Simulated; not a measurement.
# GeAsH2 (doublet): PBE, r2SCAN, PBE0, B3LYP, wB97M-V, B2PLYP, PBE-QIDH, RPA-PBE over vertical spin and charge gaps, cc-pVTZ, part 2 of 3

Gaussian basis; cc-pVTZ, all electrons in the functionals, frozen cores in the correlation of double hybrids and RPA.

### 14 B3LYP, charge 0, doublet

File in.yaml:

```yaml
crystal:
  periodic: [false, false, false]
  atoms:
    - {symbol: Ge, position_ang: [0.000000, 0.000000, 1.100612]}
    - {symbol: As, position_ang: [0.000000, 0.000000, -1.120153]}
    - {symbol: H, position_ang: [0.000000, 1.266184, 1.971938]}
    - {symbol: H, position_ang: [0.000000, -1.266184, 1.971938]}
basis:
  gaussian: {orbitals: cc-pVTZ}
magnetization: {spin_polarized: true, initial_magnetization: 1}
hamiltonian: {xc: {name: B3LYP}}
```

Launch:

```bash
> dft run in.yaml --threads 2 --pin off --events-out ev --progress --plain --max-ram 24576MiB --backend cuda --devices 0, --max-vram 18GiB
```

Log, shortened:

```text
Functional definition: B3LYP
  name "B3LYP"
  cite "Stephens, Devlin, Chabalowski & Frisch, J. Phys. Chem. 98, 11623 (1994) doi:10.1021/j100096a001"
  cite "Becke, Phys. Rev. A 38, 3098 (1988) doi:10.1103/PhysRevA.38.3098"
  cite "Lee, Yang & Parr, Phys. Rev. B 37, 785 (1988) doi:10.1103/PhysRevB.37.785"
  cite "Vosko, Wilk & Nusair, Can. J. Phys. 58, 1200 (1980) doi:10.1139/p80-159"
[...]
719 factors; integrals over basis functions are off by at most 1.3e-3 eV
[...]
mean field -117395.69870536 eV, -4314.2123537595 hartree, gradient 2.8e-5 eV, S^2 0.766077; 3 other end points of the search recorded, 0 dependent functions left out
reference -117395.69891423 eV, -4314.2123614351 hartree; 34, 33 occupied and 80, 81 virtual orbitals, 719 factors
Total energy: -117395.69891423 eV, -4314.2123614351 hartree
```

Run time: 5 s. Hardware: 1 × H100 (card shared with other runs) with 2 threads of AMD EPYC 7R13, shared host; peak host memory 0.77 GiB.

From the report: ⟨S²⟩ of the determinant 0.766 (pure doublet: 0.75).

### 15 B3LYP, charge 0, quartet

Changes to in.yaml since step 14:

```diff
@@ -9,3 +9,3 @@
   gaussian: {orbitals: cc-pVTZ}
-magnetization: {spin_polarized: true, initial_magnetization: 1}
+magnetization: {spin_polarized: true, initial_magnetization: 3}
 hamiltonian: {xc: {name: B3LYP}}
```

The command is unchanged.

Log, shortened:

```text
Functional definition: B3LYP
  name "B3LYP"
  cite "Stephens, Devlin, Chabalowski & Frisch, J. Phys. Chem. 98, 11623 (1994) doi:10.1021/j100096a001"
  cite "Becke, Phys. Rev. A 38, 3098 (1988) doi:10.1103/PhysRevA.38.3098"
  cite "Lee, Yang & Parr, Phys. Rev. B 37, 785 (1988) doi:10.1103/PhysRevB.37.785"
  cite "Vosko, Wilk & Nusair, Can. J. Phys. 58, 1200 (1980) doi:10.1139/p80-159"
[...]
719 factors; integrals over basis functions are off by at most 1.3e-3 eV
[...]
mean field -117393.74484371 eV, -4314.1405506680 hartree, gradient 6.3e-5 eV, S^2 3.755539; 0 other end points of the search recorded, 0 dependent functions left out
reference -117393.74506555 eV, -4314.1405588207 hartree; 35, 32 occupied and 79, 82 virtual orbitals, 719 factors
Total energy: -117393.74506555 eV, -4314.1405588207 hartree
```

Wall time 4.9 s (1 × H100 (card shared with other runs) with 2 threads of AMD EPYC 7R13, shared host); peak host memory 0.78 GiB.

From the report: ⟨S²⟩ of the determinant 3.756 (pure quartet: 3.75).

From charge 0, doublet: +45.1 kcal/mol.

### 16 B3LYP, charge 1, singlet

Changes to in.yaml since step 15:

```diff
@@ -9,3 +9,4 @@
   gaussian: {orbitals: cc-pVTZ}
-magnetization: {spin_polarized: true, initial_magnetization: 3}
+total_charge: 1
+magnetization: {spin_polarized: true, initial_magnetization: 0}
 hamiltonian: {xc: {name: B3LYP}}
```

Launch:

```bash
> dft run in.yaml --threads 1 --pin off --events-out ev --progress --plain --max-ram 4096MiB --backend cpu
```

Log, shortened:

```text
Functional definition: B3LYP
  name "B3LYP"
  cite "Stephens, Devlin, Chabalowski & Frisch, J. Phys. Chem. 98, 11623 (1994) doi:10.1021/j100096a001"
  cite "Becke, Phys. Rev. A 38, 3098 (1988) doi:10.1103/PhysRevA.38.3098"
  cite "Lee, Yang & Parr, Phys. Rev. B 37, 785 (1988) doi:10.1103/PhysRevB.37.785"
  cite "Vosko, Wilk & Nusair, Can. J. Phys. 58, 1200 (1980) doi:10.1139/p80-159"
[...]
719 factors; integrals over basis functions are off by at most 1.3e-3 eV
[...]
mean field -117387.13952650 eV, -4313.8978097381 hartree, gradient 8.2e-6 eV, S^2 0.705921; 6 other end points of the search recorded, 0 dependent functions left out
reference -117387.13974212 eV, -4313.8978176616 hartree; 33, 33 occupied and 81, 81 virtual orbitals, 719 factors
Total energy: -117387.13974212 eV, -4313.8978176616 hartree
```

Wall time 18 s (1 thread of AMD EPYC 7R13, shared host); peak memory 0.33 GiB.

From the report: ⟨S²⟩ of the determinant 0.706 (pure singlet: 0.00). The determinant is far from a pure spin state, so its energy mixes those of several spin states (harmless only where they are near-degenerate, as at dissociation).

From charge 0, doublet: +197.4 kcal/mol.

### 17 B3LYP, charge 1, triplet

Changes to in.yaml since step 16:

```diff
@@ -10,3 +10,3 @@
 total_charge: 1
-magnetization: {spin_polarized: true, initial_magnetization: 0}
+magnetization: {spin_polarized: true, initial_magnetization: 2}
 hamiltonian: {xc: {name: B3LYP}}
```

Launch:

```bash
> dft run in.yaml --threads 2 --pin off --events-out ev --progress --plain --max-ram 24576MiB --backend cuda --devices 0, --max-vram 18GiB
```

Log, shortened:

```text
Functional definition: B3LYP
  name "B3LYP"
  cite "Stephens, Devlin, Chabalowski & Frisch, J. Phys. Chem. 98, 11623 (1994) doi:10.1021/j100096a001"
  cite "Becke, Phys. Rev. A 38, 3098 (1988) doi:10.1103/PhysRevA.38.3098"
  cite "Lee, Yang & Parr, Phys. Rev. B 37, 785 (1988) doi:10.1103/PhysRevB.37.785"
  cite "Vosko, Wilk & Nusair, Can. J. Phys. 58, 1200 (1980) doi:10.1139/p80-159"
[...]
719 factors; integrals over basis functions are off by at most 1.3e-3 eV
[...]
mean field -117387.14337678 eV, -4313.8979512331 hartree, gradient 8.3e-5 eV, S^2 2.002949; 0 other end points of the search recorded, 0 dependent functions left out
reference -117387.14359216 eV, -4313.8979591482 hartree; 34, 32 occupied and 80, 82 virtual orbitals, 719 factors
Total energy: -117387.14359216 eV, -4313.8979591482 hartree
```

Run time: 2.2 s. Hardware: 1 × H100 (card shared with other runs) with 2 threads of AMD EPYC 7R13, shared host; peak host memory 0.77 GiB.

From the report: ⟨S²⟩ of the determinant 2.003 (pure triplet: 2.00).

From charge 0, doublet: +197.3 kcal/mol.

### 18 wB97M-V, charge 0, doublet

Changes to in.yaml since step 17:

```diff
@@ -9,4 +9,4 @@
   gaussian: {orbitals: cc-pVTZ}
-total_charge: 1
-magnetization: {spin_polarized: true, initial_magnetization: 2}
-hamiltonian: {xc: {name: B3LYP}}
+magnetization: {spin_polarized: true, initial_magnetization: 1}
+hamiltonian: {xc: {name: wB97M-V}}
+output: {forces: true, orbitals: {seedname: orbitals}}
```

The command is unchanged.

Log:

```text
Functional definition: wB97M-V
  name "wB97M-V"
  cite "Mardirossian & Head-Gordon, J. Chem. Phys. 144, 214110 (2016) doi:10.1063/1.4952647"
  cite "Becke, J. Chem. Phys. 107, 8554 (1997) doi:10.1063/1.475007"
  cite "Vydrov & Van Voorhis, J. Chem. Phys. 133, 244103 (2010) doi:10.1063/1.3521275"
  # Of w^i u^j: cxij and so on, Table III.
  parameter omega = 0.3/bohr
  parameter cx = 0.15
  parameter cx01 = 1.007
  parameter cx10 = 0.259
  parameter css00 = 0.443
  parameter css04 = -1.437
  parameter css10 = -4.535
  parameter css20 = -3.390
  parameter css43 = 4.278
  parameter cos00 = 1.000
  parameter cos10 = 1.358
  parameter cos20 = 2.924
  parameter cos21 = -8.812
  parameter cos60 = -1.390
  parameter cos61 = 9.142
  parameter b = 6.0
  parameter c = 0.01
  gx(w, u) = 1 - cx + cx01*u + cx10*w
  gss(w, u) = css00 + css04*u^4 + css10*w + css20*w^2 + css43*w^4*u^3
  gos(w, u) = cos00 + cos10*w + (cos20 + cos21*u)*w^2 + (cos60 + cos61*u)*w^6
  exchange = spin_sum(e_x_unif_sr(omega)*gx(b97_w, b97_u_x)) + cx*exact_x_sr(omega) + exact_x_lr(omega)
  correlation = spin_sum(e_c_pw_mod_same_spin*gss(b97_w, b97_u_same))
      + integral(e_c_pw_mod_opposite_spin*gos(b97_w_opposite, b97_u_opposite)) + vv10(b, c)
719 factors; integrals over basis functions are off by at most 1.3e-3 eV
170 factors; integrals over basis functions are off by at most 4.8e-5 eV
mean field evaluation 1: about -117385.9364 eV, gradient 9.5e0 eV
mean field evaluation 2: about -117386.1675 eV, gradient 7.6e0 eV
mean field evaluation 4: about -117386.3725 eV, gradient 5.6e-1 eV
mean field evaluation 8: about -117386.3931 eV, gradient 1.1e-1 eV
mean field evaluation 16: about -117386.3966 eV, gradient 3.0e-3 eV
mean field evaluation 32: about -117386.3635 eV, gradient 5.1e-1 eV
mean field -117386.39659896 eV, -4313.8705076543 hartree, gradient 1.1e-5 eV, S^2 0.786841; 3 other end points of the search recorded, 0 dependent functions left out
the calculation of the forces begins
reference -117386.39663733 eV, -4313.8705090645 hartree; 34, 33 occupied and 80, 81 virtual orbitals, 719 factors
Total energy: -117386.39663733 eV, -4313.8705090645 hartree
Atom 0 at     0.000000     0.000000     1.100612 Å, force     0.000000    -0.000000    -0.061565 eV/Å
Atom 1 at     0.000000     0.000000    -1.120153 Å, force     0.000000    -0.000000     0.236006 eV/Å
Atom 2 at     0.000000     1.266184     1.971938 Å, force    -0.000000    -0.131036    -0.087220 eV/Å
Atom 3 at     0.000000    -1.266184     1.971938 Å, force    -0.000000     0.131036    -0.087220 eV/Å
Dipole moment:     0.000000    -0.000000     0.282683 e Å
```

Wall time 5.5 s (1 × H100 (card shared with other runs) with 2 threads of AMD EPYC 7R13, shared host); peak host memory 0.87 GiB.

From the report: ⟨S²⟩ of the determinant 0.787 (pure doublet: 0.75).

### 19 wB97M-V, charge 0, quartet

Changes to in.yaml since step 18:

```diff
@@ -9,4 +9,4 @@
   gaussian: {orbitals: cc-pVTZ}
-magnetization: {spin_polarized: true, initial_magnetization: 1}
+magnetization: {spin_polarized: true, initial_magnetization: 3}
 hamiltonian: {xc: {name: wB97M-V}}
-output: {forces: true, orbitals: {seedname: orbitals}}
+output: {orbitals: {seedname: orbitals}}
```

The command is unchanged.

Log, shortened:

```text
Functional definition: wB97M-V
  name "wB97M-V"
  cite "Mardirossian & Head-Gordon, J. Chem. Phys. 144, 214110 (2016) doi:10.1063/1.4952647"
  cite "Becke, J. Chem. Phys. 107, 8554 (1997) doi:10.1063/1.475007"
  cite "Vydrov & Van Voorhis, J. Chem. Phys. 133, 244103 (2010) doi:10.1063/1.3521275"
  # Of w^i u^j: cxij and so on, Table III.
[...]
  gx(w, u) = 1 - cx + cx01*u + cx10*w
[...]
719 factors; integrals over basis functions are off by at most 1.3e-3 eV
170 factors; integrals over basis functions are off by at most 4.8e-5 eV
[...]
mean field -117384.64114686 eV, -4313.8059959797 hartree, gradient 4.1e-5 eV, S^2 3.756288; 0 other end points of the search recorded, 0 dependent functions left out
reference -117384.64118455 eV, -4313.8059973649 hartree; 35, 32 occupied and 79, 82 virtual orbitals, 719 factors
Total energy: -117384.64118455 eV, -4313.8059973649 hartree
```

Run time: 7.5 s. Hardware: 1 × H100 (card shared with other runs) with 2 threads of AMD EPYC 7R13, shared host; peak host memory 0.86 GiB.

From the report: ⟨S²⟩ of the determinant 3.756 (pure quartet: 3.75).

From charge 0, doublet: +40.5 kcal/mol.

### 20 wB97M-V, charge 1, singlet

Changes to in.yaml since step 19:

```diff
@@ -9,4 +9,5 @@
   gaussian: {orbitals: cc-pVTZ}
-magnetization: {spin_polarized: true, initial_magnetization: 3}
+total_charge: 1
+magnetization: {spin_polarized: true, initial_magnetization: 0}
 hamiltonian: {xc: {name: wB97M-V}}
-output: {orbitals: {seedname: orbitals}}
+output: {forces: true, orbitals: {seedname: orbitals}}
```

Launch:

```bash
> dft run in.yaml --threads 1 --pin off --events-out ev --progress --plain --max-ram 4096MiB --backend cpu
```

Log:

```text
Functional definition: wB97M-V
  name "wB97M-V"
  cite "Mardirossian & Head-Gordon, J. Chem. Phys. 144, 214110 (2016) doi:10.1063/1.4952647"
  cite "Becke, J. Chem. Phys. 107, 8554 (1997) doi:10.1063/1.475007"
  cite "Vydrov & Van Voorhis, J. Chem. Phys. 133, 244103 (2010) doi:10.1063/1.3521275"
  # Of w^i u^j: cxij and so on, Table III.
  parameter omega = 0.3/bohr
  parameter cx = 0.15
  parameter cx01 = 1.007
  parameter cx10 = 0.259
  parameter css00 = 0.443
  parameter css04 = -1.437
  parameter css10 = -4.535
  parameter css20 = -3.390
  parameter css43 = 4.278
  parameter cos00 = 1.000
  parameter cos10 = 1.358
  parameter cos20 = 2.924
  parameter cos21 = -8.812
  parameter cos60 = -1.390
  parameter cos61 = 9.142
  parameter b = 6.0
  parameter c = 0.01
  gx(w, u) = 1 - cx + cx01*u + cx10*w
  gss(w, u) = css00 + css04*u^4 + css10*w + css20*w^2 + css43*w^4*u^3
  gos(w, u) = cos00 + cos10*w + (cos20 + cos21*u)*w^2 + (cos60 + cos61*u)*w^6
  exchange = spin_sum(e_x_unif_sr(omega)*gx(b97_w, b97_u_x)) + cx*exact_x_sr(omega) + exact_x_lr(omega)
  correlation = spin_sum(e_c_pw_mod_same_spin*gss(b97_w, b97_u_same))
      + integral(e_c_pw_mod_opposite_spin*gos(b97_w_opposite, b97_u_opposite)) + vv10(b, c)
719 factors; integrals over basis functions are off by at most 1.3e-3 eV
170 factors; integrals over basis functions are off by at most 4.8e-5 eV
mean field evaluation 1: about -117377.3856 eV, gradient 6.9e0 eV
mean field evaluation 2: about -117377.6907 eV, gradient 3.0e0 eV
mean field evaluation 4: about -117377.7697 eV, gradient 5.4e-1 eV
mean field evaluation 8: about -117377.7854 eV, gradient 5.5e-2 eV
mean field evaluation 16: about -117377.7855 eV, gradient 8.6e-5 eV
mean field evaluation 32: about -117377.7829 eV, gradient 3.3e-1 eV
mean field -117377.95681117 eV, -4313.5603511738 hartree, gradient 2.0e-5 eV, S^2 0.725583; 6 other end points of the search recorded, 0 dependent functions left out
the calculation of the forces begins
reference -117377.95685193 eV, -4313.5603526718 hartree; 33, 33 occupied and 81, 81 virtual orbitals, 719 factors
Total energy: -117377.95685193 eV, -4313.5603526718 hartree
Atom 0 at     0.000000     0.000000     1.100612 Å, force     0.000000    -0.000000     1.960634 eV/Å
Atom 1 at     0.000000     0.000000    -1.120153 Å, force     0.000000    -0.000000    -1.287323 eV/Å
Atom 2 at     0.000000     1.266184     1.971938 Å, force     0.000000    -0.125878    -0.336656 eV/Å
Atom 3 at     0.000000    -1.266184     1.971938 Å, force    -0.000000     0.125878    -0.336656 eV/Å
Dipole moment:     0.000000    -0.000000     0.265766 e Å
```

It took 53 s on 1 thread of AMD EPYC 7R13, shared host; peak memory 0.5 GiB.

From the report: ⟨S²⟩ of the determinant 0.726 (pure singlet: 0.00). The determinant is far from a pure spin state, so its energy mixes those of several spin states (harmless only where they are near-degenerate, as at dissociation).

From charge 0, doublet: +194.6 kcal/mol.

### 21 wB97M-V, charge 1, triplet

Changes to in.yaml since step 20:

```diff
@@ -10,4 +10,4 @@
 total_charge: 1
-magnetization: {spin_polarized: true, initial_magnetization: 0}
+magnetization: {spin_polarized: true, initial_magnetization: 2}
 hamiltonian: {xc: {name: wB97M-V}}
-output: {forces: true, orbitals: {seedname: orbitals}}
+output: {orbitals: {seedname: orbitals}}
```

Launch:

```bash
> dft run in.yaml --threads 2 --pin off --events-out ev --progress --plain --max-ram 24576MiB --backend cuda --devices 0, --max-vram 18GiB
```

Log, shortened:

```text
Functional definition: wB97M-V
  name "wB97M-V"
  cite "Mardirossian & Head-Gordon, J. Chem. Phys. 144, 214110 (2016) doi:10.1063/1.4952647"
  cite "Becke, J. Chem. Phys. 107, 8554 (1997) doi:10.1063/1.475007"
  cite "Vydrov & Van Voorhis, J. Chem. Phys. 133, 244103 (2010) doi:10.1063/1.3521275"
  # Of w^i u^j: cxij and so on, Table III.
[...]
  gx(w, u) = 1 - cx + cx01*u + cx10*w
[...]
719 factors; integrals over basis functions are off by at most 1.3e-3 eV
170 factors; integrals over basis functions are off by at most 4.8e-5 eV
[...]
mean field -117378.05365994 eV, -4313.5639103003 hartree, gradient 5.4e-5 eV, S^2 2.003261; 0 other end points of the search recorded, 0 dependent functions left out
reference -117378.05370045 eV, -4313.5639117891 hartree; 34, 32 occupied and 80, 82 virtual orbitals, 719 factors
Total energy: -117378.05370045 eV, -4313.5639117891 hartree
```

It took 3.9 s on 1 × H100 (card shared with other runs) with 2 threads of AMD EPYC 7R13, shared host; peak host memory 0.86 GiB.

From the report: ⟨S²⟩ of the determinant 2.003 (pure triplet: 2.00).

From charge 0, doublet: +192.4 kcal/mol.

### 22 B2PLYP, charge 0, doublet

Changes to in.yaml since step 21:

```diff
@@ -9,5 +9,4 @@
   gaussian: {orbitals: cc-pVTZ}
-total_charge: 1
-magnetization: {spin_polarized: true, initial_magnetization: 2}
-hamiltonian: {xc: {name: wB97M-V}}
-output: {orbitals: {seedname: orbitals}}
+magnetization: {spin_polarized: true, initial_magnetization: 1}
+hamiltonian: {xc: {name: B2PLYP}}
+correlation: {electrons: outside_noble_gas}
```

The command is unchanged.

Log, shortened:

```text
Functional definition: B2PLYP
  name "B2PLYP"
  cite "Grimme, J. Chem. Phys. 124, 034108 (2006) doi:10.1063/1.2148954"
  cite "Becke, Phys. Rev. A 38, 3098 (1988) doi:10.1103/PhysRevA.38.3098"
  cite "Lee, Yang & Parr, Phys. Rev. B 37, 785 (1988) doi:10.1103/PhysRevB.37.785"
[...]
719 factors; integrals over basis functions are off by at most 1.3e-3 eV
[...]
mean field -117368.64260579 eV, -4313.2180604396 hartree, gradient 7.5e-6 eV, S^2 0.845755; 4 other end points of the search recorded, 0 dependent functions left out
28 core orbitals not correlated: weight in the atoms' cores, before any rotation towards them, 0.999 or more for the frozen orbitals, at most 0.001 for the correlated occupied ones
reference -117368.64273863 eV, -4313.2180653212 hartree; 6, 5 occupied and 80, 81 virtual orbitals, 719 factors
second order -7.45662502 eV of doubles, -0.00000000 eV of singles
Total energy: -117370.65602738 eV, -4313.2920523183 hartree
```

Run time: 7.5 s. Hardware: 1 × H100 (card shared with other runs) with 2 threads of AMD EPYC 7R13, shared host; peak host memory 0.78 GiB.

From the report: ⟨S²⟩ of the determinant 0.846 (pure doublet: 0.75).

### 23 B2PLYP, charge 0, quartet

Changes to in.yaml since step 22:

```diff
@@ -9,3 +9,3 @@
   gaussian: {orbitals: cc-pVTZ}
-magnetization: {spin_polarized: true, initial_magnetization: 1}
+magnetization: {spin_polarized: true, initial_magnetization: 3}
 hamiltonian: {xc: {name: B2PLYP}}
```

Same command.

Log, shortened:

```text
Functional definition: B2PLYP
  name "B2PLYP"
  cite "Grimme, J. Chem. Phys. 124, 034108 (2006) doi:10.1063/1.2148954"
  cite "Becke, Phys. Rev. A 38, 3098 (1988) doi:10.1103/PhysRevA.38.3098"
  cite "Lee, Yang & Parr, Phys. Rev. B 37, 785 (1988) doi:10.1103/PhysRevB.37.785"
[...]
719 factors; integrals over basis functions are off by at most 1.3e-3 eV
[...]
mean field -117367.01279695 eV, -4313.1581660694 hartree, gradient 7.3e-6 eV, S^2 3.762135; 0 other end points of the search recorded, 0 dependent functions left out
28 core orbitals not correlated: weight in the atoms' cores, before any rotation towards them, 0.999 or more for the frozen orbitals, at most 0.001 for the correlated occupied ones
reference -117367.01293732 eV, -4313.1581712277 hartree; 7, 4 occupied and 79, 82 virtual orbitals, 719 factors
second order -6.39232756 eV of doubles, -0.00000000 eV of singles
Total energy: -117368.73886576 eV, -4313.2215979280 hartree
```

It took 7 s on 1 × H100 (card shared with other runs) with 2 threads of AMD EPYC 7R13, shared host; peak host memory 0.78 GiB.

From the report: ⟨S²⟩ of the determinant 3.762 (pure quartet: 3.75).

From charge 0, doublet: +44.2 kcal/mol.

### 24 B2PLYP, charge 1, singlet

Changes to in.yaml since step 23:

```diff
@@ -9,3 +9,4 @@
   gaussian: {orbitals: cc-pVTZ}
-magnetization: {spin_polarized: true, initial_magnetization: 3}
+total_charge: 1
+magnetization: {spin_polarized: true, initial_magnetization: 0}
 hamiltonian: {xc: {name: B2PLYP}}
```

Launch:

```bash
> dft run in.yaml --threads 1 --pin off --events-out ev --progress --plain --max-ram 4096MiB --backend cpu
```

Log, shortened:

```text
Functional definition: B2PLYP
  name "B2PLYP"
  cite "Grimme, J. Chem. Phys. 124, 034108 (2006) doi:10.1063/1.2148954"
  cite "Becke, Phys. Rev. A 38, 3098 (1988) doi:10.1103/PhysRevA.38.3098"
  cite "Lee, Yang & Parr, Phys. Rev. B 37, 785 (1988) doi:10.1103/PhysRevB.37.785"
[...]
719 factors; integrals over basis functions are off by at most 1.3e-3 eV
[...]
mean field -117360.44472548 eV, -4312.9167938947 hartree, gradient 2.1e-6 eV, S^2 0.827061; 5 other end points of the search recorded, 0 dependent functions left out
28 core orbitals not correlated: weight in the atoms' cores, before any rotation towards them, 0.999 or more for the frozen orbitals, at most 0.001 for the correlated occupied ones
reference -117360.44486122 eV, -4312.9167988833 hartree; 5, 5 occupied and 81, 81 virtual orbitals, 719 factors
second order -6.24895846 eV of doubles, -0.00000000 eV of singles
Total energy: -117362.13208001 eV, -4312.9788030300 hartree
```

It took 21 s on 1 thread of AMD EPYC 7R13, shared host; peak memory 0.37 GiB.

From the report: ⟨S²⟩ of the determinant 0.827 (pure singlet: 0.00). The determinant is far from a pure spin state, so its energy mixes those of several spin states (harmless only where they are near-degenerate, as at dissociation).

From charge 0, doublet: +196.6 kcal/mol.

### 25 B2PLYP, charge 1, triplet

Changes to in.yaml since step 24:

```diff
@@ -10,3 +10,3 @@
 total_charge: 1
-magnetization: {spin_polarized: true, initial_magnetization: 0}
+magnetization: {spin_polarized: true, initial_magnetization: 2}
 hamiltonian: {xc: {name: B2PLYP}}
```

Launch:

```bash
> dft run in.yaml --threads 2 --pin off --events-out ev --progress --plain --max-ram 24576MiB --backend cuda --devices 0, --max-vram 18GiB
```

Log, shortened:

```text
Functional definition: B2PLYP
  name "B2PLYP"
  cite "Grimme, J. Chem. Phys. 124, 034108 (2006) doi:10.1063/1.2148954"
  cite "Becke, Phys. Rev. A 38, 3098 (1988) doi:10.1103/PhysRevA.38.3098"
  cite "Lee, Yang & Parr, Phys. Rev. B 37, 785 (1988) doi:10.1103/PhysRevB.37.785"
[...]
719 factors; integrals over basis functions are off by at most 1.3e-3 eV
[...]
mean field -117360.58571962 eV, -4312.9219753340 hartree, gradient 3.3e-6 eV, S^2 2.006042; 0 other end points of the search recorded, 0 dependent functions left out
28 core orbitals not correlated: weight in the atoms' cores, before any rotation towards them, 0.999 or more for the frozen orbitals, at most 0.001 for the correlated occupied ones
reference -117360.58585557 eV, -4312.9219803301 hartree; 6, 4 occupied and 80, 82 virtual orbitals, 719 factors
second order -6.01443096 eV of doubles, -0.00000000 eV of singles
Total energy: -117362.20975193 eV, -4312.9816574206 hartree
```

It took 3.1 s on 1 × H100 (card shared with other runs) with 2 threads of AMD EPYC 7R13, shared host; peak host memory 0.78 GiB.

From the report: ⟨S²⟩ of the determinant 2.006 (pure triplet: 2.00).

From charge 0, doublet: +194.8 kcal/mol.

(Continued in part 3 of 3.)
